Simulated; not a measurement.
# VGe3: a trial structure relaxed, part 4 of 4

Aim: relax VGe3 from this start, Cu3Au (L1_2) type (Pm-3m, No. 221), and see where it ends.

DFT PBE, scalar-relativistic, plane waves, PAW. The steps go on from the part before.

## 7. Rattled and relaxed without symmetry (candidate A)

Atoms are moved at random (σ = 0.05 Å a coordinate) and the cell is strained at random by about 1.5 %.

Contents of input.yaml:

```yaml
crystal:
  lattice:
    - [-0.0033631384, 4.1816147237, 0.0056694538]
    - [-0.0294224948, 0.0056694538, 4.1498032702]
    - [8.0311942572, -0.0067262768, -0.0588449895]
  atoms:
    - { symbol: V, position: [0.0135142487, -0.0063439036, 0.497191046], spin: 2.41 }
    - { symbol: V, position: [-0.0115897668, -0.006482945, -0.0005493436], spin: 2.41 }
    - { symbol: Ge, position: [0.494344849, 0.4938282936, 0.011534525] }
    - { symbol: Ge, position: [0.5014218808, 0.5092504615, 0.49162215] }
    - { symbol: Ge, position: [0.9935661013, 0.5159143356, 0.2457656699] }
    - { symbol: Ge, position: [1.0085305633, 0.4948643491, 0.7503211478] }
    - { symbol: Ge, position: [0.4988296409, 0.0032789237, 0.2580164978] }
    - { symbol: Ge, position: [0.5013824829, -0.0043095149, 0.7460983071] }
basis:
  ecutwfc: 420
kpoints:
  mp_grid: { grid: [6, 6, 4] }
hamiltonian:
  xc: pbe
scf:
  occupations: { method: gaussian, width: 0.1 }
output:
  forces: true
  stress: true
  eigenvalues: true
  populations: true
magnetization:
  spin_polarized: true
relax:
  adjacent_minimum: "off"
  f_tol: 0.015
  max_steps: 120
  cell: { stress_tol: 0.15 }
```

Started as:

```sh
$ dft run input.yaml --threads 1 --pin off --max-ram 2560MiB --backend cpu --events-out ev --progress --plain --runs-dir out
```

What it wrote:

```text
Warning: RAYON_NUM_THREADS=1 ignored (pool sized by the plan → 1); use --threads N
Engine: dft, x86_64-unknown-linux-gnu
Pseudopotentials: kind: paw
Pseudopotential: V, paw, valence charge 13, recommended cutoff 420 eV (normal), V.paw
Pseudopotential: Ge, paw, valence charge 14, recommended cutoff 420 eV (normal), Ge.paw
Functional definition: PBE
  parameter kappa = 0.804
  parameter beta = 0.06672455060314922
  exchange = pbe_x(kappa = kappa, mu = beta*pi^2/3)
  correlation = pbe_c(beta = beta)
Crystal: 8 atoms, lattice volume = 139.357 Å³
Basis set: ecut = 420 eV, 2705 PW (Γ), exchange–correlation on 60×60×108 points (8 copies of the dense FFT grid, shifted against one another)
Bands: 69, of which v1, the nominal top of the filled ones, is band 55 counted from 1 (54 counted from 0)
Symmetry: 1 space group operations
Space group: P1 (ITA 1), of the structure as read, at distance tolerance 5.2e-5 Å
Magnetic group: BNS 1.1 (UNI 1), of the structure as read, at distance tolerance 5.2e-5 Å
k-points: 76 of 144 (time reversal used)
Non-local potential: V, projectors of the file, l = 0: 3, l = 1: 2, l = 2: 3, l = 3: 1
Non-local potential: Ge, projectors of the file, l = 0: 2, l = 1: 2, l = 2: 3, l = 3: 1
PAW form: soft (Blöchl's): semilocal exchange-correlation on the pseudo side does not see the compensation charge
PAW one-centre angular grid: V, 590 points (default); XC on 64 Gauss nodes
PAW one-centre angular grid: Ge, 590 points (default); XC on 64 Gauss nodes
Initial density: superposition of atomic densities (chi_scale 0.1, normalization cell)
Starting moments: Σ|m| = 4.82 μB on 2 of 8 sites
Initial wavefunctions: pseudopotential atomic-orbital guess
Functional: x = pbe(κ = 0.804, μ = 0.2195149727645171), c = pbe(β = 0.06672455060314922)
iter 1 solved again at ethr=5.12e-4 eV; its pass at ethr=3.10e-3 eV (dr2=5.63e-1 eV) is discarded
SCF iter   1: F=—  HF=-31591.626803 eV  |F-HF|=—  |Δ(HF+E_count)|=         —  Δρ=1.56e-2 (↑1.56e-2 ↓1.04e-2)  dr2=5.64e-1  dr2_m=9.26e-2  M=4.407 μB ∫|m|=4.792 μB  β_m=0.30  ethr=5.12e-4  ⟨swp⟩=1.1  Hψ=44874  notcnv=0
Mixer restart at iter 1: flushing history
preconditioner: auto → Kerker (q_TF=auto, 2.623 Å⁻¹)  [metal: Δε(μ)=0.008 eV  Ē_g=19.446 eV  σ=0.100 eV  W_gap=0.05  n_scr=38 (ndim 8)  ℏωp=30.5 eV  f_vac=0.000  D(μ)=5.79/eV (n_scr^D=46)]
spin=Collinear: Kerker preconditioning applied to the charge; magnetization (m = ρ↑ − ρ↓) channel mixes plain (no charge-response kernel on spin).
SCF iter   2: F=—  HF=-31591.763195 eV  |F-HF|=—  |Δ(HF+E_count)|=   1.36e-1  Δρ=1.08e-2 (↑1.08e-2 ↓8.86e-3)  dr2=4.51e-1  dr2_m=3.78e-2  M=4.471 μB ∫|m|=4.892 μB  β_m=0.59  ethr=5.12e-4  ⟨swp⟩=1.9  Hψ=11738  notcnv=0
SCF iter   3: F=—  HF=-31592.225460 eV  |F-HF|=—  |Δ(HF+E_count)|=   4.62e-1  Δρ=8.07e-3 (↑8.07e-3 ↓5.98e-3)  dr2=4.38e-1  dr2_m=9.89e-3  M=4.546 μB ∫|m|=5.023 μB  β_m=0.79  ethr=4.10e-4  ⟨swp⟩=2.1  Hψ=13609  notcnv=0  defer=1
SCF iter   4: F=—  HF=-31592.334576 eV  |F-HF|=—  |Δ(HF+E_count)|=   1.09e-1  Δρ=2.44e-3 (↑2.44e-3 ↓2.00e-3)  dr2=1.89e-2  dr2_m=1.75e-4  M=4.623 μB ∫|m|=5.155 μB  β_m=0.86  ethr=3.98e-4  ⟨swp⟩=2.8  Hψ=24202  notcnv=0  defer=230
SCF iter   5: F=—  HF=-31592.378693 eV  |F-HF|=—  |Δ(HF+E_count)|=         —  Δρ=1.56e-3 (↑1.56e-3 ↓9.71e-4)  dr2=7.25e-3  dr2_m=2.21e-4  M=4.594 μB ∫|m|=5.129 μB  β_m=0.86  ethr=1.72e-5  ⟨swp⟩=2.0  Hψ=20789  notcnv=0  defer=767
Mixer restart at iter 5: flushing history
SCF iter   6: F=—  HF=-31592.382264 eV  |F-HF|=—  |Δ(HF+E_count)|=   3.57e-3  Δρ=6.14e-4 (↑6.14e-4 ↓5.60e-4)  dr2=1.91e-3  dr2_m=2.04e-5  M=4.588 μB ∫|m|=5.123 μB  β_m=0.74  ethr=6.59e-6  ⟨swp⟩=2.0  Hψ=19524  notcnv=0  defer=792
SCF iter   7: F=—  HF=-31592.380560 eV  |F-HF|=—  |Δ(HF+E_count)|=   1.70e-3  Δρ=2.51e-4 (↑2.51e-4 ↓2.35e-4)  dr2=3.53e-4  dr2_m=9.49e-6  M=4.589 μB ∫|m|=5.124 μB  β_m=0.80  ethr=1.73e-6  ⟨swp⟩=2.0  Hψ=17652  notcnv=0  defer=792
SCF iter   8: F=—  HF=-31592.380414 eV  |F-HF|=—  |Δ(HF+E_count)|=   1.47e-4  Δρ=1.13e-4 (↑1.13e-4 ↓7.94e-5)  dr2=3.72e-5  dr2_m=4.84e-6  M=4.590 μB ∫|m|=5.126 μB  β_m=0.90  ethr=3.21e-7  ⟨swp⟩=2.0  Hψ=18434  notcnv=0  defer=789
SCF iter   9: F=—  HF=-31592.380434 eV  |F-HF|=—  |Δ(HF+E_count)|=   2.05e-5  Δρ=1.49e-4 (↑1.49e-4 ↓3.60e-5)  dr2=4.17e-5  dr2_m=6.91e-6  M=4.593 μB ∫|m|=5.129 μB  β_m=0.90  ethr=3.38e-8  ⟨swp⟩=2.0  Hψ=18716  notcnv=0  defer=789
SCF iter  10: F=—  HF=-31592.380432 eV  |F-HF|=—  |Δ(HF+E_count)|=   2.07e-6  Δρ=5.94e-5 (↑5.94e-5 ↓1.93e-5)  dr2=8.33e-6  dr2_m=9.97e-7  M=4.592 μB ∫|m|=5.128 μB  β_m=0.86  ethr=3.38e-8  ⟨swp⟩=2.0  Hψ=18881  notcnv=0  defer=788
SCF iter  11: F=—  HF=-31592.380433 eV  |F-HF|=—  |Δ(HF+E_count)|=   2.91e-7  Δρ=2.76e-5 (↑2.76e-5 ↓1.10e-5)  dr2=2.29e-6  dr2_m=1.43e-7  M=4.592 μB ∫|m|=5.128 μB  β_m=0.93  ethr=7.57e-9  ⟨swp⟩=1.9  Hψ=11381  notcnv=0  defer=788
SCF iter  12: F=—  HF=-31592.380433 eV  |F-HF|=—  |Δ(HF+E_count)|=   2.24e-7  Δρ=1.74e-5 (↑1.74e-5 ↓3.58e-6)  dr2=6.03e-7  dr2_m=9.58e-8  M=4.592 μB ∫|m|=5.128 μB  β_m=0.72  ethr=2.08e-9  ⟨swp⟩=2.0  Hψ=18885  notcnv=0  defer=788
SCF iter  13: F=—  HF=-31592.380433 eV  |F-HF|=—  |Δ(HF+E_count)|=   3.80e-8  Δρ=6.03e-6 (↑6.03e-6 ↓1.36e-6)  dr2=7.33e-8  dr2_m=1.13e-8  M=4.592 μB ∫|m|=5.128 μB  β_m=0.86  ethr=5.48e-10  ⟨swp⟩=2.0  Hψ=17701  notcnv=0  defer=788
SCF iter  14: F=—  HF=-31592.380433 eV  |F-HF|=—  |Δ(HF+E_count)|=   1.75e-8  Δρ=3.82e-6 (↑3.82e-6 ↓3.80e-7)  dr2=3.42e-8  dr2_m=4.53e-9  M=4.592 μB ∫|m|=5.128 μB  β_m=0.93  ethr=6.66e-11  ⟨swp⟩=1.9  Hψ=11330  notcnv=0  defer=788
SCF iter  15: F=-31592.380433 eV  HF=-31592.380433 eV  |F-HF|=1.78e-9  |Δ(HF+E_count)|=  8.44e-10  Δρ=5.24e-7 (↑5.24e-7 ↓1.96e-7)  dr2=1.84e-9  dr2_m=4.27e-11  M=4.592 μB ∫|m|=5.128 μB  ethr=3.11e-11  ⟨swp⟩=5.7  Hψ=37351  notcnv=0
SCF 1 converged in 15 iterations: F = -31592.380433 eV  dr2 = 1.84e-9
relax step   1: F+E_penalty+E_count = -31592.38043270 eV  Δ(F+E_penalty+E_count) = +0.000e0 eV  max|allowed force component| = 3.863e-1 eV/Å  Δτ_max = 0.0000 Å  P = -1.571 GPa  Ω = 139.357 Å³  (15 SCF iters, dr2 threshold 1.00e-7 eV, accepted)
[... 19 lines left out ...]
relax step   2: F+E_penalty+E_count = -31592.42937459 eV  Δ(F+E_penalty+E_count) = -4.894e-2 eV  max|allowed force component| = 2.440e-1 eV/Å  Δτ_max = 0.1362 Å  P = +1.865 GPa  Ω = 133.073 Å³  energy of the carried Pulay correction = +1.674e-3 eV  (10 SCF iters, dr2 threshold 8.00e-7 eV, accepted)
[... 19 lines left out ...]
relax step   3: F+E_penalty+E_count = -31592.45828070 eV  Δ(F+E_penalty+E_count) = -2.891e-2 eV  max|allowed force component| = 7.061e-3 eV/Å  Δτ_max = 0.0413 Å  P = +0.069 GPa  Ω = 135.984 Å³  energy of the carried Pulay correction = +8.892e-4 eV  (13 SCF iters, dr2 threshold 8.00e-7 eV, accepted)
[... 14 lines left out ...]
relax step   4: F+E_penalty+E_count = -31592.45740211 eV  Δ(F+E_penalty+E_count) = +8.786e-4 eV  max|allowed force component| = 7.047e-3 eV/Å  Δτ_max = 0.0000 Å  P = +0.071 GPa  Ω = 135.984 Å³  stress off target by 1.22e-1 GPa  SCF on the basis re-selected at this cell (its energy is not comparable with the rows above)  (9 SCF iters)
basis re-selected at this cell: Δ(F+E_penalty+E_count) = +8.786e-4 eV, ΔP = +0.001 GPa vs the last step (what re-selecting the basis moved, of the pressure what is left beyond the Pulay correction that the steps carried, after the strain that the cell walked since its last selection, with what the two solves' SCF thresholds leave and, on support functions, any second-order correction that the steps lacked; it is no measure of the basis error at this ecutwfc). This SCF's stress stands 1.22e-1 GPa from its target on what of the cell is left free (relax.cell.stress_tol is 1.50e-1 GPa) and its largest allowed force component is 7.05e-3 eV/Å (relax.f_tol is 1.50e-2 eV/Å): within both
SCF converged after 9 iterations
Magnetization: 4.4883 μB (57.2441 up, 52.7559 down)
Absolute magnetization: 5.0287 μB (∫|ρ↑−ρ↓|, with the PAW one-centre terms)
Spin contamination: 0.2301 ħ² per cell (⟨S²⟩ above its minimum at these occupations)
Per-site moments (μB) at R_I (Å): [(2.0967683636816106, 1.1724707397614595), (2.0970072081208007, 1.1729028727893005), (-0.024669940556238834, 1.1804202540211348), (-0.024722721201485224, 1.1790441705830887), (-0.027767271931125992, 1.176172687394201), (-0.02773660332006217, 1.1762367590595086), (-0.027887596811110613, 1.1724707397614595), (-0.027905058181537924, 1.1729028727893005)]
Free energy (F): -31592.457402 eV
Harris-Foulkes:  -31592.457402 eV  (|F-HF|=5.13e-10)
Internal energy: -31592.431476 eV  (E = F + TS)
E sigma→0 (E₀):  -31592.444439 eV
Entropy (-TS):   -0.025926 eV (-3.241 meV/atom)
Fermi energy:    12.997210 eV
--- Per-component energies (eV) ---
  E_band       = -922.941281
  E_kinetic    = 1336.806096
  E_local      = -14412.372747  (includes V_loc(G=0)·N_el)
  E_nonlocal   = 2417.588762
  E_hartree    = 6354.976685
  E_xc         = -714.103210
  E_vxc        = -717.652855  (∫ρ·V_xc dr)
  E_paw        = -14337.384969  (= ΣΔE_a)
  E_vpaw       = -2257.266382  (= ΣTr[D̂ρ^β])
  E_aug_tail   = 0.002056  (compensation charges beyond the density's cutoff)
  E_ewald      = -12237.944150
  E_smearing   = -0.025926  (= −TS)
  E_closure    = -0.000000  (closes the sum)
  Σ components = -31592.457402   (vs F -31592.457402, Δ=0.00e0)
--- Forces (eV/Å), atoms counted from 1 ---
  atom   1  V      0.00279757    -0.00704708     0.00329022
  atom   2  V      0.00332520     0.00601967     0.00276112
  atom   3  Ge     0.00137755    -0.00209994    -0.00238701
  atom   4  Ge    -0.00455346     0.00149972    -0.00176257
  atom   5  Ge     0.00035547     0.00014114     0.00050136
  atom   6  Ge    -0.00220697     0.00149419    -0.00016784
  atom   7  Ge    -0.00013171     0.00008930    -0.00126266
  atom   8  Ge    -0.00096364    -0.00009643    -0.00097297
  max |Σ_I F_I| component: 5.75e-7 eV/Å
--- Stress (GPa, compression-positive) ---
       -0.011338       0.012350       0.021633
        0.012350       0.105537      -0.006808
        0.021633      -0.006808       0.117469
  P = ⅓ Tr σ = 0.0706 GPa (0.706 kbar)
--- Band table (eV; the first three rows and the last of 152) ---
  k-point 0 ↑: bands = ["-51.9670", "-51.9667", "-25.8562", "-25.8559", "-25.8556", "-25.8552", "-25.8433", "-25.8351", "-11.8566", "-11.8484", "-11.8475", "-11.8430", "-11.8350", "-11.8149", "-11.7626", "-11.7622", "-11.7447", "-11.7438", "-11.7377", "-11.7366", "-11.7351", "-11.7344", "-11.7312", "-11.7247", "-11.7065", "-11.7000", "-11.6995", "-11.6982", "-11.6978", "-11.6964", "-11.6914", "-11.6892", "-11.6663", "-11.6659", "-11.6583", "-11.6417", "-11.6413", "-11.6189", "-0.1900", "1.6296", "2.7858", "6.8779", "7.3941", "8.1385", "8.9541", "8.9636", "9.4609", "9.5471", "9.5550", "10.0651", "12.2571", "12.2691", "12.3627", "12.4295", "12.4317", "12.4356", "12.4404", "12.9112", "13.1621", "13.4310", "13.5281", "13.9340", "14.1385", "14.1580", "15.7956", "15.8253", "15.9496", "16.1947", "18.5848"]
[... 3 lines left out ...]
--- Relaxed structure (3 steps of the walk, 3 accepted, 1 SCFs on fresh bases) ---
  F+E_penalty+E_count = -31592.45740211 eV   max|allowed force component| = 7.047e-3 eV/Å   (the final SCF, on the basis selected at the relaxed cell)
  cell:  # Å, volume = 135.9838 Å³
    - [-0.001198625748689439, 4.137253973502255, 0.0029603901932260535]
    - [-0.0011484460038566936, 0.0029477211951098353, 4.135526599180182]
    - [7.947753584686148, -0.0026004109969369814, -0.004516059388346226]
  atoms:
    - { symbol: V, position: [0.008313669506666878, -0.004307092403114558, 0.49953750370781774] }
    - { symbol: V, position: [-0.00731265178108977, -0.004024515098579698, -0.00046765711550791076] }
    - { symbol: Ge, position: [0.49792369357236965, 0.501195762314048, 0.00025385045801333816] }
    - { symbol: Ge, position: [0.501932018542643, 0.5009780526999832, 0.5003958721795926] }
    - { symbol: Ge, position: [0.9997751761051563, 0.49993408835065395, 0.25003713604137573] }
    - { symbol: Ge, position: [0.9994222640576917, 0.5000035442218397, 0.750096729718652] }
    - { symbol: Ge, position: [0.5001789254474968, 0.003100303067502252, 0.2500530520167486] }
    - { symbol: Ge, position: [0.49976690464906526, 0.003119856847667031, 0.7500935129933075] }
--- Löwdin populations: 8 sites ---
  site symbol       q [e]    m [muB]
     0      V     12.3366     2.3974
     1      V     12.3367     2.3971
     2     Ge     14.1587    -0.0539
     3     Ge     14.1589    -0.0540
     4     Ge     14.1650    -0.0619
     5     Ge     14.1648    -0.0618
     6     Ge     14.1647    -0.0620
     7     Ge     14.1645    -0.0621
  spilling = 0.003184 (of n_electrons = 110.000000)
```

Run time: 9.5 min. Hardware: 1 thread of Intel Xeon 6975P-C (Granite Rapids), shared host; peak memory 1.2 GiB.

The steps of the relaxation:

| step | E - E(step 1) (eV/cell) | largest force component (eV/Å) | pressure (GPa) | volume (Å³) |
| --- | --- | --- | --- | --- |
| 1 | 0.0000 | 0.3863 | -1.57 | 139.36 |
| 2 | -0.0489 | 0.2440 | 1.87 | 133.07 |
| 3 | -0.0778 | 0.0071 | 0.07 | 135.98 |
| 4 | -0.0770 | 0.0070 | 0.07 | 135.98 |

Step 1 is the start. Step 4 repeats the geometry before it on a plane-wave basis chosen anew for that cell, so its energy need not be comparable with the rows above.

|  | before | after | change |
| --- | --- | --- | --- |
| a (Å) | 4.182 | 4.137 | -1.1 % |
| b (Å) | 4.150 | 4.136 | -0.3 % |
| c (Å) | 8.031 | 7.948 | -1.0 % |
| α (°) | 90.83 | 90.05 | -0.9 % |
| β (°) | 90.09 | 90.04 | -0.1 % |
| γ (°) | 89.84 | 89.92 | +0.1 % |
| volume (Å³/atom) | 17.42 | 17.00 | -2.4 % |
| shortest distance (Å) | 2.796 | 2.842 | +1.7 % |
| space group (0.01 Å) | P1 | P1 | same |

By site:

```
atom  moment in the atom's sphere (μB)  Löwdin electrons
  V1                              2.10             12.34
  V2                              2.10             12.34
 Ge3                             -0.02             14.16
 Ge4                             -0.02             14.16
 Ge5                             -0.03             14.16
 Ge6                             -0.03             14.16
 Ge7                             -0.03             14.16
 Ge8                             -0.03             14.16
```

The Löwdin counts miss 0.35 of the 110 electrons, which the atomic orbitals do not span, so they are no charges.

Change from the reference: +0.4 meV/atom, -0.2 % in volume, space group Pmma at a tolerance of 0.1 Å. 

## 8. Ranking

This closing draws on all 4 parts.

Formation energies count from the elements, computed with the same settings in runs not shown here.

Rows marked E are candidates relaxed earlier by the same steps.

| candidate | start | space group at the end | atoms | volume (Å³/atom) | energy above the lowest (meV/atom) | gap on the mesh (eV) | formation energy (eV/atom) | largest moment (μB) |
| --- | --- | --- | --- | --- | --- | --- | --- | --- |
| E1 | structure reported for this formula (Pm-3n, No. 223) | Pm-3n | 8 | 16.56 | 0.0 | 0.00 | +0.210 | 1.57 |
| A | Cu3Au (L1_2) type (Pm-3m, No. 221) | Pm-3m | 4 | 17.03 | 73.4 | 0.00 | +0.283 | 2.19 |

What this shows: E1 (Pm-3n) is lowest, 73 meV/atom under A. Other structures, not tried here, may lie lower. The lowest formation energy here, +0.21 eV/atom, is positive, so the elements lie lower than the structures tried; another structure of the compound can lie lower.
